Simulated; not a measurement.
# GaNa+ (quartet): B97M-V, PBE0 over a scan of the distance Ga1–Na2, cc-pVQZ

Aim: run GaNa+ (quartet) with these functionals over a scan of the distance Ga1–Na2, and hold them against the top wave-function level at the same points.

The runs use an electronic-structure code, Gaussian basis; cc-pVQZ, all electrons in the functionals.

Plan: B97M-V, PBE0, at 2.738 Å; 3.084 Å; 3.394 Å; 3.796 Å; 4.180 Å; 4.776 Å; 5.563 Å; 6.225 Å; 7.573 Å; 9.277 Å; 11.786 Å.

48 further runs of the same task are left out: 15 for a known fault of the program, 29 that didn't finish, 4 set aside as unsound or not needed. Runs told in other sessions of the task aren't counted.

## Step 1: What is computed

The geometry derives from a PBE0/def2-TZVP stationary point (not a proven minimum). One bond is set to the value named and the two fragments are kept rigid. No spin-orbit coupling is included. The filled d shell of Ga may be among the frozen orbitals whatever the setting's name suggests.

2 atoms, charge 1, spin multiplicity 4.

Atoms are counted from 1 here; the program's logs count them from 0.

No contacts short enough for the rule that draws bonds.

No dispersion term is added; B97M-V holds VV10 nonlocal correlation.

The geometry shown and the zero of energy belong to the point 3.394 Å. The yardstick, UCCSD(T), and other wave-function levels (R restricted, U unrestricted, valence and pair active spaces) come from earlier runs.

## Step 2: B97M-V, 2.738 Å

File in.yaml:

```yaml
crystal:
  periodic: [false, false, false]
  atoms:
    - {symbol: Ga, position_ang: [0.000000, 0.000000, 0.000000]}
    - {symbol: Na, position_ang: [0.000000, 0.000000, 2.738000]}
basis:
  gaussian: {orbitals: cc-pVQZ}
total_charge: 1
magnetization: {spin_polarized: true, initial_magnetization: 3}
hamiltonian: {xc: {name: B97M-V}}
```

Started as:

```sh
dft run in.yaml --threads 1 --pin off --events-out ev --progress --plain --max-ram 2393MiB
```

Log, shortened:

```text
Functional definition: B97M-V
  name "B97M-V"
  cite "Mardirossian & Head-Gordon, J. Chem. Phys. 142, 074111 (2015) doi:10.1063/1.4907719"
  cite "Becke, J. Chem. Phys. 107, 8554 (1997) doi:10.1063/1.475007"
  cite "Vydrov & Van Voorhis, J. Chem. Phys. 133, 244103 (2010) doi:10.1063/1.3521275"
  # Of w^i u^j: cxij and so on, Table III.
[...]
  gx(w, u) = cx00 + cx01*u + cx02*u^2 + (cx10 + cx11*u)*w
  gss(w, u) = css00 + css02*u^2 + css10*w + (css32*w^3 + css42*w^4)*u^2
  gos(w, u) = cos00 + cos01*u + cos03*u^3 + cos10*w + cos32*w^3*u^2
[...]
      + integral(e_c_pw_mod_opposite_spin*gos(b97_w_opposite, b97_u_opposite)) + vv10(b, c)
684 factors; their error is unknown
[...]
mean field -56772.56136591 eV, -2086.3531483731 hartree, gradient 4.0e-5 eV, S^2 3.751710; 6 other end points of the search recorded, 0 dependent functions left out
reference -56772.56143847 eV, -2086.3531510396 hartree; 22, 19 occupied and 105, 108 virtual orbitals, 684 factors
Total energy: -56772.56143847 eV, -2086.3531510396 hartree
```

Wall time 62 s (1 thread of Arm Neoverse V1, shared host); peak memory 0.38 GiB.

From the report: ⟨S²⟩ of the determinant 3.752 (pure quartet: 3.75).

## Step 3: B97M-V, 3.084 Å

in.yaml, as its differences from that of step 2:

```diff
@@ -4,3 +4,3 @@
     - {symbol: Ga, position_ang: [0.000000, 0.000000, 0.000000]}
-    - {symbol: Na, position_ang: [0.000000, 0.000000, 2.738000]}
+    - {symbol: Na, position_ang: [0.000000, 0.000000, 3.084000]}
 basis:
```

Launched as before.

Log, shortened:

```text
Functional definition: B97M-V
  name "B97M-V"
  cite "Mardirossian & Head-Gordon, J. Chem. Phys. 142, 074111 (2015) doi:10.1063/1.4907719"
  cite "Becke, J. Chem. Phys. 107, 8554 (1997) doi:10.1063/1.475007"
  cite "Vydrov & Van Voorhis, J. Chem. Phys. 133, 244103 (2010) doi:10.1063/1.3521275"
  # Of w^i u^j: cxij and so on, Table III.
[...]
  gx(w, u) = cx00 + cx01*u + cx02*u^2 + (cx10 + cx11*u)*w
  gss(w, u) = css00 + css02*u^2 + css10*w + (css32*w^3 + css42*w^4)*u^2
  gos(w, u) = cos00 + cos01*u + cos03*u^3 + cos10*w + cos32*w^3*u^2
[...]
      + integral(e_c_pw_mod_opposite_spin*gos(b97_w_opposite, b97_u_opposite)) + vv10(b, c)
684 factors; their error is unknown
[...]
mean field -56772.79879811 eV, -2086.3618738454 hartree, gradient 4.0e-5 eV, S^2 3.751786; 7 other end points of the search recorded, 0 dependent functions left out
reference -56772.79887222 eV, -2086.3618765691 hartree; 22, 19 occupied and 105, 108 virtual orbitals, 684 factors
Total energy: -56772.79887222 eV, -2086.3618765691 hartree
```

Run time: 64 s. Hardware: 1 thread of Arm Neoverse V1, shared host; peak memory 0.37 GiB.

From the report: ⟨S²⟩ of the determinant 3.752 (pure quartet: 3.75).

## Step 4: B97M-V, 3.394 Å

in.yaml, as its differences from that of step 3:

```diff
@@ -4,3 +4,3 @@
     - {symbol: Ga, position_ang: [0.000000, 0.000000, 0.000000]}
-    - {symbol: Na, position_ang: [0.000000, 0.000000, 3.084000]}
+    - {symbol: Na, position_ang: [0.000000, 0.000000, 3.394200]}
 basis:
```

The command is unchanged.

Log, shortened:

```text
Functional definition: B97M-V
  name "B97M-V"
  cite "Mardirossian & Head-Gordon, J. Chem. Phys. 142, 074111 (2015) doi:10.1063/1.4907719"
  cite "Becke, J. Chem. Phys. 107, 8554 (1997) doi:10.1063/1.475007"
  cite "Vydrov & Van Voorhis, J. Chem. Phys. 133, 244103 (2010) doi:10.1063/1.3521275"
  # Of w^i u^j: cxij and so on, Table III.
[...]
  gx(w, u) = cx00 + cx01*u + cx02*u^2 + (cx10 + cx11*u)*w
  gss(w, u) = css00 + css02*u^2 + css10*w + (css32*w^3 + css42*w^4)*u^2
  gos(w, u) = cos00 + cos01*u + cos03*u^3 + cos10*w + cos32*w^3*u^2
[...]
      + integral(e_c_pw_mod_opposite_spin*gos(b97_w_opposite, b97_u_opposite)) + vv10(b, c)
684 factors; their error is unknown
[...]
mean field -56772.85433085 eV, -2086.3639146358 hartree, gradient 1.1e-5 eV, S^2 3.751868; 7 other end points of the search recorded, 0 dependent functions left out
reference -56772.85440637 eV, -2086.3639174111 hartree; 22, 19 occupied and 105, 108 virtual orbitals, 684 factors
Total energy: -56772.85440637 eV, -2086.3639174111 hartree
```

It took 61 s on 1 thread of Arm Neoverse V1, shared host; peak memory 0.41 GiB.

From the report: ⟨S²⟩ of the determinant 3.752 (pure quartet: 3.75).

## Step 5: B97M-V, 3.796 Å

in.yaml, as its differences from that of step 4:

```diff
@@ -4,3 +4,3 @@
     - {symbol: Ga, position_ang: [0.000000, 0.000000, 0.000000]}
-    - {symbol: Na, position_ang: [0.000000, 0.000000, 3.394200]}
+    - {symbol: Na, position_ang: [0.000000, 0.000000, 3.796000]}
 basis:
```

Launched as before.

Log, shortened:

```text
Functional definition: B97M-V
  name "B97M-V"
  cite "Mardirossian & Head-Gordon, J. Chem. Phys. 142, 074111 (2015) doi:10.1063/1.4907719"
  cite "Becke, J. Chem. Phys. 107, 8554 (1997) doi:10.1063/1.475007"
  cite "Vydrov & Van Voorhis, J. Chem. Phys. 133, 244103 (2010) doi:10.1063/1.3521275"
  # Of w^i u^j: cxij and so on, Table III.
[...]
  gx(w, u) = cx00 + cx01*u + cx02*u^2 + (cx10 + cx11*u)*w
  gss(w, u) = css00 + css02*u^2 + css10*w + (css32*w^3 + css42*w^4)*u^2
  gos(w, u) = cos00 + cos01*u + cos03*u^3 + cos10*w + cos32*w^3*u^2
[...]
      + integral(e_c_pw_mod_opposite_spin*gos(b97_w_opposite, b97_u_opposite)) + vv10(b, c)
684 factors; their error is unknown
[...]
mean field -56772.82972870 eV, -2086.3630105237 hartree, gradient 3.8e-5 eV, S^2 3.751925; 6 other end points of the search recorded, 0 dependent functions left out
reference -56772.82980689 eV, -2086.3630133969 hartree; 22, 19 occupied and 105, 108 virtual orbitals, 684 factors
Total energy: -56772.82980689 eV, -2086.3630133969 hartree
```

It took 67 s on 1 thread of Arm Neoverse V1, shared host; peak memory 0.41 GiB.

From the report: ⟨S²⟩ of the determinant 3.752 (pure quartet: 3.75).

From 3.394 Å: +0.025 eV.

## Step 6: B97M-V, 4.180 Å

in.yaml, as its differences from that of step 5:

```diff
@@ -4,3 +4,3 @@
     - {symbol: Ga, position_ang: [0.000000, 0.000000, 0.000000]}
-    - {symbol: Na, position_ang: [0.000000, 0.000000, 3.796000]}
+    - {symbol: Na, position_ang: [0.000000, 0.000000, 4.180000]}
 basis:
```

Same command.

Log, shortened:

```text
Functional definition: B97M-V
  name "B97M-V"
  cite "Mardirossian & Head-Gordon, J. Chem. Phys. 142, 074111 (2015) doi:10.1063/1.4907719"
  cite "Becke, J. Chem. Phys. 107, 8554 (1997) doi:10.1063/1.475007"
  cite "Vydrov & Van Voorhis, J. Chem. Phys. 133, 244103 (2010) doi:10.1063/1.3521275"
  # Of w^i u^j: cxij and so on, Table III.
[...]
  gx(w, u) = cx00 + cx01*u + cx02*u^2 + (cx10 + cx11*u)*w
  gss(w, u) = css00 + css02*u^2 + css10*w + (css32*w^3 + css42*w^4)*u^2
  gos(w, u) = cos00 + cos01*u + cos03*u^3 + cos10*w + cos32*w^3*u^2
[...]
      + integral(e_c_pw_mod_opposite_spin*gos(b97_w_opposite, b97_u_opposite)) + vv10(b, c)
684 factors; their error is unknown
[...]
mean field -56772.76546165 eV, -2086.3606487532 hartree, gradient 2.7e-5 eV, S^2 3.751926; 6 other end points of the search recorded, 0 dependent functions left out
reference -56772.76554296 eV, -2086.3606517412 hartree; 22, 19 occupied and 105, 108 virtual orbitals, 684 factors
Total energy: -56772.76554296 eV, -2086.3606517412 hartree
```

Wall time 64 s (1 thread of Arm Neoverse V1, shared host); peak memory 0.41 GiB.

From the report: ⟨S²⟩ of the determinant 3.752 (pure quartet: 3.75).

From 3.394 Å: +0.089 eV.

## Step 7: B97M-V, 4.776 Å

in.yaml, as its differences from that of step 6:

```diff
@@ -4,3 +4,3 @@
     - {symbol: Ga, position_ang: [0.000000, 0.000000, 0.000000]}
-    - {symbol: Na, position_ang: [0.000000, 0.000000, 4.180000]}
+    - {symbol: Na, position_ang: [0.000000, 0.000000, 4.776000]}
 basis:
```

Launched as before.

Log, shortened:

```text
Functional definition: B97M-V
  name "B97M-V"
  cite "Mardirossian & Head-Gordon, J. Chem. Phys. 142, 074111 (2015) doi:10.1063/1.4907719"
  cite "Becke, J. Chem. Phys. 107, 8554 (1997) doi:10.1063/1.475007"
  cite "Vydrov & Van Voorhis, J. Chem. Phys. 133, 244103 (2010) doi:10.1063/1.3521275"
  # Of w^i u^j: cxij and so on, Table III.
[...]
  gx(w, u) = cx00 + cx01*u + cx02*u^2 + (cx10 + cx11*u)*w
  gss(w, u) = css00 + css02*u^2 + css10*w + (css32*w^3 + css42*w^4)*u^2
  gos(w, u) = cos00 + cos01*u + cos03*u^3 + cos10*w + cos32*w^3*u^2
[...]
      + integral(e_c_pw_mod_opposite_spin*gos(b97_w_opposite, b97_u_opposite)) + vv10(b, c)
684 factors; their error is unknown
[...]
mean field -56772.65711107 eV, -2086.3566669427 hartree, gradient 1.2e-5 eV, S^2 3.751921; 7 other end points of the search recorded, 0 dependent functions left out
reference -56772.65719671 eV, -2086.3566700899 hartree; 22, 19 occupied and 105, 108 virtual orbitals, 684 factors
Total energy: -56772.65719671 eV, -2086.3566700899 hartree
```

Run time: 79 s. Hardware: 1 thread of Arm Neoverse V1, shared host; peak memory 0.41 GiB.

From the report: ⟨S²⟩ of the determinant 3.752 (pure quartet: 3.75).

From 3.394 Å: +0.197 eV.

## Step 8: B97M-V, 5.563 Å

in.yaml, as its differences from that of step 7:

```diff
@@ -4,3 +4,3 @@
     - {symbol: Ga, position_ang: [0.000000, 0.000000, 0.000000]}
-    - {symbol: Na, position_ang: [0.000000, 0.000000, 4.776000]}
+    - {symbol: Na, position_ang: [0.000000, 0.000000, 5.563000]}
 basis:
```

Same command.

Log, shortened:

```text
Functional definition: B97M-V
  name "B97M-V"
  cite "Mardirossian & Head-Gordon, J. Chem. Phys. 142, 074111 (2015) doi:10.1063/1.4907719"
  cite "Becke, J. Chem. Phys. 107, 8554 (1997) doi:10.1063/1.475007"
  cite "Vydrov & Van Voorhis, J. Chem. Phys. 133, 244103 (2010) doi:10.1063/1.3521275"
  # Of w^i u^j: cxij and so on, Table III.
[...]
  gx(w, u) = cx00 + cx01*u + cx02*u^2 + (cx10 + cx11*u)*w
  gss(w, u) = css00 + css02*u^2 + css10*w + (css32*w^3 + css42*w^4)*u^2
  gos(w, u) = cos00 + cos01*u + cos03*u^3 + cos10*w + cos32*w^3*u^2
[...]
      + integral(e_c_pw_mod_opposite_spin*gos(b97_w_opposite, b97_u_opposite)) + vv10(b, c)
684 factors; their error is unknown
[...]
mean field -56772.56131851 eV, -2086.3531466310 hartree, gradient 9.4e-6 eV, S^2 3.751920; 9 other end points of the search recorded, 0 dependent functions left out
reference -56772.56140962 eV, -2086.3531499794 hartree; 22, 19 occupied and 105, 108 virtual orbitals, 684 factors
Total energy: -56772.56140962 eV, -2086.3531499794 hartree
```

It took 2.1 min on 1 thread of Arm Neoverse V1, shared host; peak memory 0.41 GiB.

From the report: ⟨S²⟩ of the determinant 3.752 (pure quartet: 3.75).

From 3.394 Å: +0.293 eV.

## Step 9: B97M-V, 6.225 Å

in.yaml, as its differences from that of step 8:

```diff
@@ -4,3 +4,3 @@
     - {symbol: Ga, position_ang: [0.000000, 0.000000, 0.000000]}
-    - {symbol: Na, position_ang: [0.000000, 0.000000, 5.563000]}
+    - {symbol: Na, position_ang: [0.000000, 0.000000, 6.225000]}
 basis:
```

Same command.

Log, shortened:

```text
Functional definition: B97M-V
  name "B97M-V"
  cite "Mardirossian & Head-Gordon, J. Chem. Phys. 142, 074111 (2015) doi:10.1063/1.4907719"
  cite "Becke, J. Chem. Phys. 107, 8554 (1997) doi:10.1063/1.475007"
  cite "Vydrov & Van Voorhis, J. Chem. Phys. 133, 244103 (2010) doi:10.1063/1.3521275"
  # Of w^i u^j: cxij and so on, Table III.
[...]
  gx(w, u) = cx00 + cx01*u + cx02*u^2 + (cx10 + cx11*u)*w
  gss(w, u) = css00 + css02*u^2 + css10*w + (css32*w^3 + css42*w^4)*u^2
  gos(w, u) = cos00 + cos01*u + cos03*u^3 + cos10*w + cos32*w^3*u^2
[...]
      + integral(e_c_pw_mod_opposite_spin*gos(b97_w_opposite, b97_u_opposite)) + vv10(b, c)
684 factors; their error is unknown
[...]
mean field -56772.52865692 eV, -2086.3519463396 hartree, gradient 7.2e-6 eV, S^2 3.751917; 12 other end points of the search recorded, 0 dependent functions left out
reference -56772.52875157 eV, -2086.3519498181 hartree; 22, 19 occupied and 105, 108 virtual orbitals, 684 factors
Total energy: -56772.52875157 eV, -2086.3519498181 hartree
```

Run time: 2.4 min. Hardware: 1 thread of Arm Neoverse V1, shared host; peak memory 0.4 GiB.

From the report: ⟨S²⟩ of the determinant 3.752 (pure quartet: 3.75).

From 3.394 Å: +0.326 eV.

## Step 10: B97M-V, 7.573 Å

in.yaml, as its differences from that of step 9:

```diff
@@ -4,3 +4,3 @@
     - {symbol: Ga, position_ang: [0.000000, 0.000000, 0.000000]}
-    - {symbol: Na, position_ang: [0.000000, 0.000000, 6.225000]}
+    - {symbol: Na, position_ang: [0.000000, 0.000000, 7.573000]}
 basis:
```

Launched as before.

Log, shortened:

```text
Functional definition: B97M-V
  name "B97M-V"
  cite "Mardirossian & Head-Gordon, J. Chem. Phys. 142, 074111 (2015) doi:10.1063/1.4907719"
  cite "Becke, J. Chem. Phys. 107, 8554 (1997) doi:10.1063/1.475007"
  cite "Vydrov & Van Voorhis, J. Chem. Phys. 133, 244103 (2010) doi:10.1063/1.3521275"
  # Of w^i u^j: cxij and so on, Table III.
[...]
  gx(w, u) = cx00 + cx01*u + cx02*u^2 + (cx10 + cx11*u)*w
  gss(w, u) = css00 + css02*u^2 + css10*w + (css32*w^3 + css42*w^4)*u^2
  gos(w, u) = cos00 + cos01*u + cos03*u^3 + cos10*w + cos32*w^3*u^2
[...]
      + integral(e_c_pw_mod_opposite_spin*gos(b97_w_opposite, b97_u_opposite)) + vv10(b, c)
684 factors; their error is unknown
[...]
mean field -56772.52544449 eV, -2086.3518282850 hartree, gradient 3.5e-6 eV, S^2 3.751925; 12 other end points of the search recorded, 0 dependent functions left out
reference -56772.52554626 eV, -2086.3518320252 hartree; 22, 19 occupied and 105, 108 virtual orbitals, 684 factors
Total energy: -56772.52554626 eV, -2086.3518320252 hartree
```

Wall time 2 min (1 thread of Arm Neoverse V1, shared host); peak memory 0.39 GiB.

From the report: ⟨S²⟩ of the determinant 3.752 (pure quartet: 3.75).

From 3.394 Å: +0.329 eV.

## Step 11: B97M-V, 9.277 Å

in.yaml, as its differences from that of step 10:

```diff
@@ -4,3 +4,3 @@
     - {symbol: Ga, position_ang: [0.000000, 0.000000, 0.000000]}
-    - {symbol: Na, position_ang: [0.000000, 0.000000, 7.573000]}
+    - {symbol: Na, position_ang: [0.000000, 0.000000, 9.277000]}
 basis:
```

Same command.

Log, shortened:

```text
Functional definition: B97M-V
  name "B97M-V"
  cite "Mardirossian & Head-Gordon, J. Chem. Phys. 142, 074111 (2015) doi:10.1063/1.4907719"
  cite "Becke, J. Chem. Phys. 107, 8554 (1997) doi:10.1063/1.475007"
  cite "Vydrov & Van Voorhis, J. Chem. Phys. 133, 244103 (2010) doi:10.1063/1.3521275"
  # Of w^i u^j: cxij and so on, Table III.
[...]
  gx(w, u) = cx00 + cx01*u + cx02*u^2 + (cx10 + cx11*u)*w
  gss(w, u) = css00 + css02*u^2 + css10*w + (css32*w^3 + css42*w^4)*u^2
  gos(w, u) = cos00 + cos01*u + cos03*u^3 + cos10*w + cos32*w^3*u^2
[...]
      + integral(e_c_pw_mod_opposite_spin*gos(b97_w_opposite, b97_u_opposite)) + vv10(b, c)
684 factors; their error is unknown
[...]
mean field -56772.56686267 eV, -2086.3533503751 hartree, gradient 8.4e-7 eV, S^2 3.751940; 13 other end points of the search recorded, 0 dependent functions left out
reference -56772.56697233 eV, -2086.3533544050 hartree; 22, 19 occupied and 105, 108 virtual orbitals, 684 factors
Total energy: -56772.56697233 eV, -2086.3533544050 hartree
```

Run time: 3.8 min. Hardware: 1 thread of Arm Neoverse V1, shared host; peak memory 0.37 GiB.

From the report: ⟨S²⟩ of the determinant 3.752 (pure quartet: 3.75).

From 3.394 Å: +0.287 eV.

## Step 12: B97M-V, 11.786 Å

in.yaml, as its differences from that of step 11:

```diff
@@ -4,3 +4,3 @@
     - {symbol: Ga, position_ang: [0.000000, 0.000000, 0.000000]}
-    - {symbol: Na, position_ang: [0.000000, 0.000000, 9.277000]}
+    - {symbol: Na, position_ang: [0.000000, 0.000000, 11.786000]}
 basis:
```

Launched as before.

Log, shortened:

```text
Functional definition: B97M-V
  name "B97M-V"
  cite "Mardirossian & Head-Gordon, J. Chem. Phys. 142, 074111 (2015) doi:10.1063/1.4907719"
  cite "Becke, J. Chem. Phys. 107, 8554 (1997) doi:10.1063/1.475007"
  cite "Vydrov & Van Voorhis, J. Chem. Phys. 133, 244103 (2010) doi:10.1063/1.3521275"
  # Of w^i u^j: cxij and so on, Table III.
[...]
  gx(w, u) = cx00 + cx01*u + cx02*u^2 + (cx10 + cx11*u)*w
  gss(w, u) = css00 + css02*u^2 + css10*w + (css32*w^3 + css42*w^4)*u^2
  gos(w, u) = cos00 + cos01*u + cos03*u^3 + cos10*w + cos32*w^3*u^2
[...]
      + integral(e_c_pw_mod_opposite_spin*gos(b97_w_opposite, b97_u_opposite)) + vv10(b, c)
684 factors; their error is unknown
[...]
mean field -56772.62963989 eV, -2086.3556573954 hartree, gradient 5.1e-6 eV, S^2 3.751949; 14 other end points of the search recorded, 0 dependent functions left out
reference -56772.62976200 eV, -2086.3556618828 hartree; 22, 19 occupied and 105, 108 virtual orbitals, 684 factors
Total energy: -56772.62976200 eV, -2086.3556618828 hartree
```

Wall time 5.7 min (1 thread of Arm Neoverse V1, shared host); peak memory 0.36 GiB.

From the report: ⟨S²⟩ of the determinant 3.752 (pure quartet: 3.75).

From 3.394 Å: +0.225 eV.

## Step 13: PBE0, 2.738 Å

File in.yaml:

```yaml
crystal:
  periodic: [false, false, false]
  atoms:
    - {symbol: Ga, position_ang: [0.000000, 0.000000, 0.000000]}
    - {symbol: Na, position_ang: [0.000000, 0.000000, 2.738000]}
basis:
  gaussian: {orbitals: cc-pVQZ}
total_charge: 1
magnetization: {spin_polarized: true, initial_magnetization: 3}
hamiltonian: {xc: {name: PBE0}}
output: {orbitals: {seedname: orbitals}}
```

The command is unchanged.

Log:

```text
Functional definition: PBE0
  name "PBE0"
  cite "Adamo & Barone, J. Chem. Phys. 110, 6158 (1999) doi:10.1063/1.478522"
  cite "Perdew, Burke & Ernzerhof, Phys. Rev. Lett. 77, 3865 (1996) doi:10.1103/PhysRevLett.77.3865"
  parent pbe
  parameter a = 0.25
  parameter kappa = 0.804
  parameter beta = 0.06672455060314922
  exchange = (1 - a)*pbe_x(kappa = kappa, mu = beta*pi^2/3) + a*exact_x
  correlation = pbe_c(beta = beta)
772 factors; their error is unknown
mean field evaluation 1: about -56774.1072 eV, gradient 4.6e0 eV
mean field evaluation 2: about -56774.2646 eV, gradient 8.7e-1 eV
mean field evaluation 4: about -56774.2704 eV, gradient 1.6e-1 eV
mean field evaluation 8: about -56774.6304 eV, gradient 5.3e-3 eV
mean field evaluation 16: about -56774.2287 eV, gradient 2.3e0 eV
mean field -56774.63042948 eV, -2086.4291850565 hartree, gradient 1.8e-5 eV, S^2 3.751439; 1 other end points of the search recorded, 0 dependent functions left out
reference -56774.63047310 eV, -2086.4291866596 hartree; 22, 19 occupied and 105, 108 virtual orbitals, 772 factors
Total energy: -56774.63047310 eV, -2086.4291866596 hartree
```

It took 6.5 s on 1 thread of Arm Neoverse V1, shared host.

From the report: ⟨S²⟩ of the determinant 3.751 (pure quartet: 3.75).

(Part 1 of 2 ends here.)
